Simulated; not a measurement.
# CHAlGa (quartet): correlated methods under varied settings

Aim: run CHAlGa (quartet) at one geometry under a spread of methods and options, and see what each costs and gives.

The runs use an electronic-structure code, Gaussian basis; the settings change from run to run.

37 further runs of the same task are left out: 2 for a known fault of the program, 23 that didn't finish, 12 set aside as unsound or not needed. Runs told in other sessions of the task aren't counted.

**1. What is computed**

The geometry is a PBE0/def2-TZVP stationary point (not a proven minimum). No spin-orbit coupling is included. The filled d shell of Ga may be among the frozen orbitals whatever the setting's name suggests.

4 atoms, charge 0, spin multiplicity 4.

Atoms are counted from 1 here; the program's logs count them from 0.

Bond lengths: C1–Al2 1.943 Å, Al2–Ga3 2.652 Å, Al2–H4 1.870 Å, Ga3–H4 1.887 Å. Angles: C1–Al2–Ga3 152.6°, C1–Al2–H4 107.2°, Ga3–Al2–H4 45.3°, Al2–Ga3–H4 44.8°, Al2–H4–Ga3 89.8°.

**2. CCSD(T)/cc-pVDZ**

File in.yaml:

```yaml
crystal:
  periodic: [false, false, false]
  atoms:
    - {symbol: C, position_ang: [0.000000, 0.353117, 3.308131]}
    - {symbol: Al, position_ang: [0.000000, -0.307507, 1.481286]}
    - {symbol: Ga, position_ang: [0.000000, 0.041063, -1.148206]}
    - {symbol: H, position_ang: [0.000000, 1.183406, 0.353214]}
basis:
  gaussian: {orbitals: cc-pVDZ}
magnetization: {spin_polarized: true, initial_magnetization: 3}
hamiltonian: {xc: {name: PBE}}
correlation: {method: ccsd_t, electrons: outside_noble_gas}
```

Run with:

```console
$ dft run in.yaml --threads 1 --pin off --events-out ev --progress --plain --max-ram 2393MiB
```

The log of the run, shortened:

```text
Functional definition: PBE
  name "PBE"
  cite "Perdew, Burke & Ernzerhof, Phys. Rev. Lett. 77, 3865 (1996) doi:10.1103/PhysRevLett.77.3865"
  parent pbe
[...]
681 factors; integrals over basis functions are off by at most 1.1e-3 eV
[...]
mean field -60008.26133689 eV, -2205.2629290702 hartree, gradient 4.1e-6 eV, S^2 3.760141; 7 other end points of the search recorded, 0 dependent functions left out
20 core orbitals not correlated: weight in the atoms' cores, before any rotation towards them, 0.999 or more for the frozen orbitals, at most 0.000 for the correlated occupied ones
reference -59956.63218087 eV, -2203.3655925819 hartree; 7, 4 occupied and 37, 40 virtual orbitals, 681 factors
second order -5.50464564 eV of doubles, -0.51727870 eV of singles
cycle   1  -6.37229814 eV  change   -3.4e-1 eV  update   1.1e-1
[...]
cycle  14  -6.82392679 eV  change   -2.1e-6 eV  update   1.2e-5
perturbative correction -0.29594907 eV, -0.0108759277 hartree
Total energy: -59963.75205672 eV, -2203.6272431936 hartree
```

Wall time 16 s (1 thread of Arm Neoverse V1, shared host).

From the report: ⟨S²⟩ of the determinant 3.760 (pure quartet: 3.75); correlation -7.1199 eV; T1 0.049; largest double amplitude 0.09. The orbitals are Kohn-Sham ones, so correlation energy and T1 don't compare with those on Hartree-Fock orbitals.

**3. CCSD on UHF/cc-pVDZ**

in.yaml: that of step 2 with these lines changed.

```diff
@@ -10,3 +10,3 @@
 magnetization: {spin_polarized: true, initial_magnetization: 3}
-hamiltonian: {xc: {name: PBE}}
-correlation: {method: ccsd_t, electrons: outside_noble_gas}
+correlation: {method: ccsd, electrons: outside_noble_gas}
+scf: {lower_state_search: off}
```

Same command.

The log of the run, shortened:

```text
Functional definition: HF
  name "HF"
  cite "Fock, Z. Phys. 61, 126 (1930) doi:10.1007/BF01340294"
  parent pbe
[...]
681 factors; integrals over basis functions are off by at most 1.1e-3 eV
[...]
mean field -59958.17753923 eV, -2203.4223834544 hartree, gradient 6.2e-6 eV, S^2 3.864114; 0 other end points of the search recorded, 0 dependent functions left out
20 core orbitals not correlated: weight in the atoms' cores, before any rotation towards them, 1.000 or more for the frozen orbitals, at most 0.001 for the correlated occupied ones
reference -59958.17753923 eV, -2203.4223834544 hartree; 7, 4 occupied and 37, 40 virtual orbitals, 681 factors
second order -4.43819572 eV of doubles, -0.00000000 eV of singles
cycle   1  -5.27636347 eV  change   -8.4e-1 eV  update   9.9e-2
[...]
cycle  15  -5.77054853 eV  change    6.8e-6 eV  update   8.6e-6
Total energy: -59963.94808777 eV, -2203.6344472016 hartree
Checks for a lower state left out: stability, starts, cluster_reference, orbital_swaps, neighbouring_geometries, increment
```

It took 1.9 s on 1 thread of Arm Neoverse V1, shared host.

From the report: ⟨S²⟩ of the determinant 3.864 (pure quartet: 3.75); correlation -5.7705 eV; T1 0.044; largest double amplitude 0.10.

**4. CCSD(T) on UHF/cc-pVDZ**

in.yaml: that of step 3 with these lines changed.

```diff
@@ -10,3 +10,3 @@
 magnetization: {spin_polarized: true, initial_magnetization: 3}
-correlation: {method: ccsd, electrons: outside_noble_gas}
+correlation: {method: ccsd_t, electrons: outside_noble_gas}
 scf: {lower_state_search: off}
```

Same command.

The log of the run, shortened:

```text
Functional definition: HF
  name "HF"
  cite "Fock, Z. Phys. 61, 126 (1930) doi:10.1007/BF01340294"
  parent pbe
[...]
681 factors; integrals over basis functions are off by at most 1.1e-3 eV
[...]
mean field -59958.17753923 eV, -2203.4223834544 hartree, gradient 6.2e-6 eV, S^2 3.864114; 0 other end points of the search recorded, 0 dependent functions left out
20 core orbitals not correlated: weight in the atoms' cores, before any rotation towards them, 1.000 or more for the frozen orbitals, at most 0.001 for the correlated occupied ones
reference -59958.17753923 eV, -2203.4223834544 hartree; 7, 4 occupied and 37, 40 virtual orbitals, 681 factors
second order -4.43819572 eV of doubles, -0.00000000 eV of singles
cycle   1  -5.27636347 eV  change   -8.4e-1 eV  update   9.9e-2
[...]
cycle  15  -5.77054853 eV  change    6.8e-6 eV  update   8.6e-6
perturbative correction -0.22012639 eV, -0.0080894958 hartree
Total energy: -59964.16821416 eV, -2203.6425366973 hartree
Checks for a lower state left out: stability, starts, cluster_reference, orbital_swaps, neighbouring_geometries, increment
```

Wall time 2.1 s (1 thread of Arm Neoverse V1, shared host).

From the report: ⟨S²⟩ of the determinant 3.864 (pure quartet: 3.75); correlation -5.9907 eV; T1 0.044; largest double amplitude 0.10.

**5. CCSD on ROHF/cc-pVDZ**

in.yaml: that of step 4 with these lines changed.

```diff
@@ -9,4 +9,5 @@
   gaussian: {orbitals: cc-pVDZ}
-magnetization: {spin_polarized: true, initial_magnetization: 3}
-correlation: {method: ccsd_t, electrons: outside_noble_gas}
+magnetization: {spin_polarized: false, initial_magnetization: 3}
+correlation: {method: ccsd, electrons: outside_noble_gas}
 scf: {lower_state_search: off}
+output: {forces: true}
```

Launched as before.

The log of the run, shortened:

```text
Functional definition: HF
  name "HF"
  cite "Fock, Z. Phys. 61, 126 (1930) doi:10.1007/BF01340294"
  parent pbe
[...]
681 factors; integrals over basis functions are off by at most 1.1e-3 eV
[...]
mean field -59958.07454480 eV, -2203.4185984788 hartree, gradient 2.4e-6 eV, S^2 3.750000; 0 other end points of the search recorded, 0 dependent functions left out
20 core orbitals not correlated: weight in the atoms' cores, before any rotation towards them, 1.000 or more for the frozen orbitals, at most 0.000 for the correlated occupied ones
reference -59958.07454480 eV, -2203.4185984788 hartree; 7, 4 occupied and 37, 40 virtual orbitals, 681 factors
second order -4.51740765 eV of doubles, -0.03557755 eV of singles
cycle   1  -5.40083230 eV  change   -8.5e-1 eV  update   9.9e-2
[...]
cycle  17  -5.86717262 eV  change   -1.4e-6 eV  update   1.6e-6
[...]
Total energy: -59963.94171742 eV, -2203.6342130957 hartree
Atom 0 at     0.000000     0.353117     3.308131 Å, force     0.000000     0.198174     0.458960 eV/Å
Atom 1 at     0.000000    -0.307507     1.481286 Å, force    -0.000000    -0.292965    -0.175120 eV/Å
Atom 2 at     0.000000     0.041063    -1.148206 Å, force    -0.000000     0.035859    -0.281213 eV/Å
Atom 3 at     0.000000     1.183406     0.353214 Å, force     0.000000     0.058933    -0.002627 eV/Å
Dipole moment:     0.000000    -0.040916    -0.468079 e Å
Checks for a lower state left out: starts, cluster_reference, orbital_swaps, neighbouring_geometries, increment
```

Wall time 7 s (1 thread of Arm Neoverse V1, shared host).

From the report: correlation -5.8672 eV; T1 0.048; largest double amplitude 0.10.

**6. HF (ROHF)/6-31G***

in.yaml: that of step 5 with these lines changed.

```diff
@@ -8,6 +8,5 @@
 basis:
-  gaussian: {orbitals: cc-pVDZ}
+  gaussian: {orbitals: "6-31G*"}
 magnetization: {spin_polarized: false, initial_magnetization: 3}
-correlation: {method: ccsd, electrons: outside_noble_gas}
-scf: {lower_state_search: off}
-output: {forces: true}
+hamiltonian: {xc: hf}
+output: {forces: true, orbitals: {seedname: orbitals}}
```

Same command.

The log of the run, shortened:

```text
Functional definition: HF
  name "HF"
  cite "Fock, Z. Phys. 61, 126 (1930) doi:10.1007/BF01340294"
  parent pbe
[...]
650 factors; integrals over basis functions are off by at most 8.3e-4 eV
[...]
mean field -59950.82490945 eV, -2203.1521792938 hartree, gradient 1.9e-5 eV, S^2 3.750000; 3 other end points of the search recorded, 0 dependent functions left out
[...]
reference -59950.82490945 eV, -2203.1521792938 hartree; 27, 24 occupied and 44, 47 virtual orbitals, 650 factors
Total energy: -59950.82490945 eV, -2203.1521792938 hartree
Atom 0 at     0.000000     0.353117     3.308131 Å, force    -0.000000     0.064894    -0.011550 eV/Å
Atom 1 at     0.000000    -0.307507     1.481286 Å, force    -0.000000    -0.160989     0.225518 eV/Å
Atom 2 at     0.000000     0.041063    -1.148206 Å, force    -0.000000    -0.068474    -0.384820 eV/Å
Atom 3 at     0.000000     1.183406     0.353214 Å, force     0.000000     0.164570     0.170852 eV/Å
Dipole moment:    -0.000000     0.004426    -0.218082 e Å
```

It took 5.5 s on 1 thread of Arm Neoverse V1, shared host.

**7. MRCISD+Q(relaxed)(3,6)/STO-3G**

in.yaml: that of step 6 with these lines changed.

```diff
@@ -8,5 +8,5 @@
 basis:
-  gaussian: {orbitals: "6-31G*"}
+  gaussian: {orbitals: STO-3G}
 magnetization: {spin_polarized: false, initial_magnetization: 3}
-hamiltonian: {xc: hf}
-output: {forces: true, orbitals: {seedname: orbitals}}
+correlation: {method: fic_mrcisd_q_relaxed, electrons: all, active_space: {window: {electrons: 3, orbitals: 6}}}
+accuracy: high
```

The command is unchanged.

The log of the run, shortened:

```text
Functional definition: HF
  name "HF"
  cite "Fock, Z. Phys. 61, 126 (1930) doi:10.1007/BF01340294"
  parent pbe
[...]
496 factors; integrals over basis functions are off by at most 8.0e-9 eV
[...]
mean field -59258.73595606 eV, -2177.7183793712 hartree, gradient 1.4e-8 eV, S^2 3.750000; 20 other end points of the search recorded, 0 dependent functions left out
reference -59258.73595606 eV, -2177.7183793712 hartree; 27, 24 occupied and 6, 9 virtual orbitals, 496 factors
state -59258.73597014 eV, -2177.7183798887 hartree
contracted CI cycle   1: correlation 0.00000000 eV, 0.0000000000 hartree, residual 1.14e1 eV
contracted CI cycle   2: correlation -2.92666857 eV, -0.1075530861 hartree, residual 3.40e0 eV
contracted CI cycle   3: correlation -3.21803006 eV, -0.1182604235 hartree, residual 1.15e0 eV
contracted CI cycle   4: correlation -3.26574104 eV, -0.1200137695 hartree, residual 5.63e-1 eV
contracted CI cycle   5: correlation -3.27677455 eV, -0.1204192436 hartree, residual 3.33e-1 eV
[...]
contracted CI cycle 295: correlation -5.57260397 eV, -0.2047894187 hartree, residual 6.18e-2 eV
contracted CI cycle 296: correlation 5.48912231 eV, 0.2017215243 hartree, residual 1.55e1 eV
contracted CI cycle 297: correlation -5.57260397 eV, -0.2047894187 hartree, residual 6.18e-2 eV
contracted CI cycle 298: correlation 5.48912231 eV, 0.2017215243 hartree, residual 1.55e1 eV
contracted CI cycle 299: correlation -5.57260397 eV, -0.2047894187 hartree, residual 6.18e-2 eV
contracted CI cycle 300: correlation 5.48912231 eV, 0.2017215243 hartree, residual 1.55e1 eV
state -59255.70735111 eV, -2177.6070801924 hartree; corrected -59244.80847917 eV, -2177.2065540358 hartree
state -59258.73596931 eV, -2177.7183798581 hartree; corrected -59262.52213319 eV, -2177.8575188144 hartree
WARN: 3 active orbitals are nearly empty or full. The corrections depend on them more than the energy does, and are more stable in an active space without them
WARN: the results are in doubt because another end's mean lies 0.000 eV lower, and its corrected mean 0.008 eV higher
Total energy: -59262.52213319 eV, -2177.8575188144 hartree
In doubt: another end's mean lies 0.000 eV lower, and its corrected mean 0.008 eV higher
```

It took 60 s on 1 thread of Arm Neoverse V1, shared host.

From the report: 8 determinants; active occupations 1.00, 1.00, 1.00, 0.00, 0.00, 0.00. The program marks this result as in doubt; its last lines say why.

**8. CCSD(T) on ROHF/6-31G**

in.yaml: that of step 7 with these lines changed.

```diff
@@ -8,5 +8,6 @@
 basis:
-  gaussian: {orbitals: STO-3G}
+  gaussian: {orbitals: 6-31G}
 magnetization: {spin_polarized: false, initial_magnetization: 3}
-correlation: {method: fic_mrcisd_q_relaxed, electrons: all, active_space: {window: {electrons: 3, orbitals: 6}}}
+correlation: {method: ccsd_t, electrons: outside_noble_gas}
 accuracy: high
+output: {forces: true}
```

Launched as before.

The log of the run, shortened:

```text
Functional definition: HF
  name "HF"
  cite "Fock, Z. Phys. 61, 126 (1930) doi:10.1007/BF01340294"
  parent pbe
[...]
1010 factors; integrals over basis functions are off by at most 6.5e-9 eV
[...]
mean field -59948.90465136 eV, -2203.0816111103 hartree, gradient 4.5e-8 eV, S^2 3.750000; 4 other end points of the search recorded, 0 dependent functions left out
[...]
determinant -59948.90465136 eV, -2203.0816111103 hartree, with singles and doubles -59952.51068007 eV, -2203.2141302214 hartree
determinant -59946.19690277 eV, -2202.9821031852 hartree, with singles and doubles -59950.84698213 eV, -2203.1529904496 hartree
determinant -59946.10496885 eV, -2202.9787246761 hartree, with singles and doubles -59950.22666005 eV, -2203.1301940339 hartree
20 core orbitals not correlated: weight in the atoms' cores, before any rotation towards them, 0.999 or more for the frozen orbitals, at most 0.001 for the correlated occupied ones
reference -59948.90465136 eV, -2203.0816111103 hartree; 7, 4 occupied and 26, 29 virtual orbitals, 1010 factors
second order -2.55254744 eV of doubles, -0.03160707 eV of singles
cycle   1  -3.60560844 eV  change    4.2e-4 eV  update   4.0e-3
[...]
cycle  26  -3.61262575 eV  change  -1.2e-10 eV  update   1.3e-9
perturbative correction -0.11674477 eV, -0.0042902913 hartree
[...]
Total energy: -59952.63402188 eV, -2203.2186629492 hartree
Atom 0 at     0.000000     0.353117     3.308131 Å, force    -0.000000     0.345126     0.907210 eV/Å
Atom 1 at     0.000000    -0.307507     1.481286 Å, force     0.000000    -0.640745    -0.189660 eV/Å
Atom 2 at     0.000000     0.041063    -1.148206 Å, force    -0.000000    -0.059610    -0.750206 eV/Å
Atom 3 at     0.000000     1.183406     0.353214 Å, force     0.000000     0.355228     0.032656 eV/Å
Dipole moment:    -0.000000    -0.037286    -0.453507 e Å
```

Wall time 16 s (1 thread of Arm Neoverse V1, shared host).

From the report: correlation -3.7294 eV; T1 0.045; largest double amplitude 0.10.

**9. CISD/def2-mTZVP**

in.yaml: that of step 8 with these lines changed.

```diff
@@ -8,6 +8,5 @@
 basis:
-  gaussian: {orbitals: 6-31G}
+  gaussian: {orbitals: def2-mTZVP}
 magnetization: {spin_polarized: false, initial_magnetization: 3}
-correlation: {method: ccsd_t, electrons: outside_noble_gas}
-accuracy: high
+correlation: {active_space: {ras: {orbitals: [4, 3, 53], electrons: 11, max_holes: 2, max_particles: 2}, fixed_orbitals: true}}
 output: {forces: true}
```

The command is unchanged.

The log of the run, shortened:

```text
Functional definition: HF
  name "HF"
  cite "Fock, Z. Phys. 61, 126 (1930) doi:10.1007/BF01340294"
  parent pbe
[...]
731 factors; integrals over basis functions are off by at most 9.1e-4 eV
[...]
mean field -59959.06977159 eV, -2203.4551723886 hartree, gradient 3.0e-6 eV, S^2 3.750000; 2 other end points of the search recorded, 0 dependent functions left out
reference -59959.06977159 eV, -2203.4551723886 hartree; 27, 24 occupied and 53, 56 virtual orbitals, 731 factors
state -59964.05630315 eV, -2203.6384240437 hartree
[...]
Total energy: -59964.05630315 eV, -2203.6384240437 hartree
Atom 0 at     0.000000     0.353117     3.308131 Å, force     0.000000     0.107249     0.076207 eV/Å
Atom 1 at     0.000000    -0.307507     1.481286 Å, force     0.000000    -0.217396     0.080824 eV/Å
Atom 2 at     0.000000     0.041063    -1.148206 Å, force     0.000000     0.030383    -0.183685 eV/Å
Atom 3 at     0.000000     1.183406     0.353214 Å, force    -0.000000     0.079763     0.026655 eV/Å
Dipole moment:     0.000000    -0.054470    -0.443209 e Å
```

Wall time 64 s (1 thread of Arm Neoverse V1, shared host); peak memory 0.59 GiB.

From the report: 308,677 determinants.

**10. CCSDT on UHF/STO-3G**

File in.yaml:

```yaml
crystal:
  periodic: [false, false, false]
  atoms:
    - {symbol: C, position_ang: [0.000000, 0.353117, 3.308131]}
    - {symbol: Al, position_ang: [0.000000, -0.307507, 1.481286]}
    - {symbol: Ga, position_ang: [0.000000, 0.041063, -1.148206]}
    - {symbol: H, position_ang: [0.000000, 1.183406, 0.353214]}
basis:
  gaussian: {orbitals: STO-3G}
magnetization: {spin_polarized: true, initial_magnetization: 3}
correlation: {method: ccsdt, electrons: outside_noble_gas}
```

Launched as before.

The log of the run, shortened:

```text
Functional definition: HF
  name "HF"
  cite "Fock, Z. Phys. 61, 126 (1930) doi:10.1007/BF01340294"
  parent pbe
[...]
478 factors; integrals over basis functions are off by at most 4.8e-8 eV
[...]
mean field -59260.77464453 eV, -2177.7932997907 hartree, gradient 2.2e-9 eV, S^2 5.131017; 38 other end points of the search recorded, 0 dependent functions left out
determinant -59260.77464453 eV, -2177.7932997907 hartree, with singles and doubles -59262.47915397 eV, -2177.8559393574 hartree
determinant -59260.77188737 eV, -2177.7931984669 hartree, with singles and doubles -59262.97134698 eV, -2177.8740271167 hartree
determinant -59260.68730801 eV, -2177.7900902328 hartree, with singles and doubles -59262.35608088 eV, -2177.8514165048 hartree
determinant -59260.44110035 eV, -2177.7810422682 hartree, with singles and doubles -59262.19942483 eV, -2177.8456595010 hartree
[...]
determinant -59260.77188737 eV, -2177.7931984669 hartree, with singles and doubles -59262.97339299 eV, -2177.8741023064 hartree
determinant -59260.43983294 eV, -2177.7809956919 hartree, with singles and doubles -59262.92351069 eV, -2177.8722691656 hartree
determinant -59260.37071665 eV, -2177.7784557151 hartree, with singles and doubles -59262.86307285 eV, -2177.8700481159 hartree
[...]
20 core orbitals not correlated, not the lowest: weight in the atoms' cores, before any rotation towards them, 0.004 or more for the frozen orbitals, at most 0.005 for the correlated occupied ones
reference -59260.77188737 eV, -2177.7931984669 hartree; 7, 4 occupied and 6, 9 virtual orbitals, 478 factors
second order -1.23648460 eV of doubles, -0.00000000 eV of singles
cycle   1  -1.59966978 eV  change   -3.6e-1 eV  update   8.3e-2
[...]
cycle  29  -2.15188158 eV  change   -4.2e-8 eV  update   9.4e-7
WARN: the amplitudes ended 0.050 eV above the screening CCSD of this reference; a lower solution may exist
Total energy: -59262.92376894 eV, -2177.8722786562 hartree
```

Wall time 30 s (1 thread of Arm Neoverse V1, shared host).

From the report: ⟨S²⟩ of the determinant 5.133 (pure quartet: 3.75); correlation -2.1519 eV; T1 0.043; largest double amplitude 0.07. The determinant of CCSDT (⟨S²⟩ 5.13) is far from a pure spin state, so its energy mixes those of several spin states; high orders of coupled cluster remove much of that, low ones don't. The report marks this result as in doubt.

**11. All runs side by side**

 † marks a result that the program doubts.

| level | correlated | functions | energy (eV) | time |
| --- | --- | --- | --- | --- |
| CCSD(T)/cc-pVDZ (on PBE orbitals) | outside noble gas | 64 | -59963.7521 | 16 s |
| CCSD on UHF/cc-pVDZ | outside noble gas | 64 | -59963.9481 | 1.9 s |
| CCSD(T) on UHF/cc-pVDZ | outside noble gas | 64 | -59964.1682 | 2.1 s |
| CCSD on ROHF/cc-pVDZ | outside noble gas | 64 | -59963.9417 | 7 s |
| HF (ROHF)/6-31G* |  | 71 | -59950.8249 | 5.5 s |
| MRCISD+Q(relaxed)(3,6)/STO-3G † | all | 33 | -59262.5221 | 60 s |
| CCSD(T) on ROHF/6-31G | outside noble gas | 53 | -59952.6340 | 16 s |
| CISD/def2-mTZVP | outside noble gas | 80 | -59964.0563 | 64 s |
| CCSDT on UHF/STO-3G † | outside noble gas | 33 | -59262.9238 | 30 s |

**12. Results**

```
quantity                       value
    runs                           9
quickest  CCSD on UHF/cc-pVDZ, 1.9 s
 slowest       CISD/def2-mTZVP, 64 s
```

What this shows: Total energies in different bases, with other cores or another treatment of relativity can't be set against each other. «valence» and «outside noble gas» are the program's key words; the logs give how many orbitals each freezes, and for Ga to Kr the 3d shell needn't follow the word's plain sense. CISD/def2-mTZVP took 34 times as long as CCSD on UHF/cc-pVDZ; the jobs differ in more than the method.
